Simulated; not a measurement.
Crystal: LaSb.

```
La Sb
1.0
     0.00000    3.24500    3.24500
     3.24500    0.00000    3.24500
     3.24500    3.24500    0.00000
La Sb
1 1
Cartesian
  0.0000 0.0000 0.0000
  3.2450 3.2450 3.2450
```

| Quantity | Value |
| --- | --- |
| Program | unnamed code |
| Task | relaxation of cell and atoms |
| Functional | RPBE |
| Dispersion | D3(BJ) |
| Potentials or basis | built-in PAW |
| Cutoff | 420 eV (not typed: the program's choice for these potentials) |
| k mesh | 7 × 7 × 7 |
| Occupations | fermi-dirac, width 0.05 eV |
| Spin | no spin polarisation |

At the start: volume 34.17 Å³/atom.

Task: How do energy, volume and symmetry change on relaxing?

Result: It ends after 7 steps and the volume is 26.39 Å³/atom (-22.8 %); space group Fm-3m (No. 225, to 0.05 Å).

The path:
```tsv
step	energy change (eV)	largest force (eV/Å)	volume (Å³)
1	0.0000	0.0000	68.34
2	-0.7216	0.0000	58.82
3	-0.8574	0.0000	50.24
4	-0.8958	0.0000	53.23
5	-0.8970	0.0000	52.80
6	-0.8970	0.0000	52.77
7	-0.8952	0.0000	52.77
```

Final structure:
```
La Sb
1.0
     0.00000    2.97707    2.97707
     2.97707    0.00000    2.97707
     2.97707    2.97707    0.00000
La Sb
1 1
Cartesian
  0.0000 0.0000 0.0000
  2.9771 2.9771 2.9771
```

Caveat: the volume moved by over 15 %; the plane-wave basis is chosen anew once the cell has moved, so the energies of steps on either side of that aren't comparable; the volume moved by -23 % from the deposited cell, more than functionals usually miss; the PAW data sets come from PBE, with cores solved anew for the run's functional, which leaves a small shift of forces and pressure.

The RPBE+D3(BJ) cell relaxation behind this (2 atoms in its input) needed 3.2 s (wall time) on 2 threads of Intel Xeon 6975P-C (Granite Rapids), with a peak memory of 0.43 GiB. Command: `dft run input.yaml --threads 2 --pin off --max-ram 5632MiB --backend cpu --events-out ev --progress --plain --runs-dir out`. The host was shared, so the time is rough. The program was a development build.
